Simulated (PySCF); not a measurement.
**Oxygen: the same states on changed settings**

An exercise on one series of results from a longer session: the logs are not shown, and one member is left open.

Method: unrestricted determinants in a Gaussian basis, no spin-orbit coupling in the energies. Code: PySCF 2.14.0.

## Starting point

| Property | Result |
| --- | --- |
| Element | oxygen (Z = 8) |
| Basis | x2c-TZVPall (5s3p2d1f, 31 functions) |
| Hamiltonian | scalar relativity by spin-free X2C-1e |
| State 1 | O⁺: [He] 2s2 2p3, high-spin 4S determinant |
| State 2 | O²⁺: [He] 2s2 2p2, high-spin 3P determinant |
| Methods | UHF, r2SCAN, M06-L, MP2, CCSD(T) |
| Core shells frozen in the correlated runs | valence: 1s2 (for O⁺) |

The outer shells:

O+ [He] 2s2 2p3
```
[He] core
2s [↑↓]
2p [↑ ][↑ ][↑ ]
```

O2+ [He] 2s2 2p2
```
[He] core
2s [↑↓]
2p [↑ ][↑ ][  ]
```

The sound run (x2c-TZVPall, scalar relativity by spin-free X2C-1e, symmetry-adapted start, fine grid, valence correlation) gave:

| species | method | energy (hartree) |
| --- | --- | --- |
| O⁺ | UHF | -74.42662 |
| O⁺ | r2SCAN | -74.60909 |
| O⁺ | M06-L | -74.63609 |
| O⁺ | MP2 (valence) | -74.52274 |
| O⁺ | CCSD(T) (valence) | -74.53957 |
| O²⁺ | UHF | -73.15609 |
| O²⁺ | r2SCAN | -73.30535 |
| O²⁺ | M06-L | -73.33353 |
| O²⁺ | MP2 (valence) | -73.22951 |
| O²⁺ | CCSD(T) (valence) | -73.25258 |

One driver process ran all states and methods and kept the integrals in memory. Each run is shown as a PySCF script that sums up its settings (the driver passes frozen orbitals as a list and adds second-order terms of double hybrids); the logs are those of the runs themselves.

Set-up of the first run:

It was started by

```
> OMP_NUM_THREADS=1 python atomrun2.py TASK.json OUT
```

input.py reads:

```python
from pyscf import gto, scf, dft, mp, cc
import basis_set_exchange as bse
mol = gto.M(atom="O 0 0 0", charge=1, spin=3, symmetry="D2h",
            basis=gto.basis.parse(bse.get_basis("x2c-TZVPall", elements=["O"], fmt="nwchem", header=False)),
            nucmod="G")
mf = scf.UHF(mol).sfx2c1e()
mf.irrep_nelec = {'Ag': (2, 2), 'B1u': (1, 0), 'B2u': (1, 0), 'B3u': (1, 0)}
mf.init_guess = "atom"
mf.max_cycle = 50
mf.kernel()
```

Among the steps run: Changed run, O⁺, method by method; Changed run, O²⁺.

One of the session's tables, all rows but one given; the rest of the session is left out.

Ionisation energy of O⁺:

| method | sound run (eV) |
| --- | --- |
| UHF | 34.573 |
| r2SCAN | 35.477 |
| M06-L | 35.445 |
| MP2 | 35.191 |
| SCS-MP2 | 34.939 |
| CCSD | 35.014 |
| CCSD(T) | ? |

Estimate the missing values for CCSD(T).

**Answer.** sound run (eV): 35.021. In the column «sound run (eV)» it lies between CCSD (35.014) and MP2 (35.191).

Time and hardware: 20 of the runs behind this (PySCF) took 0.01 to 0.32 s of wall time each (median 0.22 s), on one thread of Arm Neoverse V2. The hosts were shared with other jobs, which can slow a run. Work shared with other runs, such as the integrals, isn't counted.
